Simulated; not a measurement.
# NbAu2: equation of state with LDA

Crystal: NbAu2.

```
Au Nb
1.0
     4.61000    0.00000    0.00000
    -2.30500    3.99238    0.00000
     0.00000    0.00000    2.72000
Au Nb
2 1
Direct
  0.66667 0.33333 0.50000
  0.33333 0.66667 0.50000
  0.00000 0.00000 0.00000
```

- Program: an electronic-structure code
- Task: equation of state
- Functional: LDA
- Potentials or basis: all-electron LAPW, scalar-relativistic
- Basis error allowed: 0.002 eV/atom
- k mesh: 7 × 7 × 10
- Occupations: fermi-dirac, width 0.05 eV
- Spin: no spin polarisation

```json
{"Equilibrium volume": "16.47 Å³/atom", "Bulk modulus at fixed shape and positions": "222 GPa", "Pressure derivative of the bulk modulus": "5.1"}
```

Energy against volume, from the lowest point:
```
volume (Å³/atom)  energy (meV/atom)
          15.686              28.00
          16.020               8.45
          16.353               0.00
          16.687               1.36
          17.021              11.38
          17.355              29.05
          17.688              53.47
```

All runs of the series together: 3.2 min on 2 threads of Arm Neoverse V2 (shared host).

Caveat: the cell was scaled at fixed shape and fractional positions, which overstates the stiffness of a crystal with free parameters, most of all of layers and chains. The run has no spin-orbit coupling, so splittings on Au are missing.
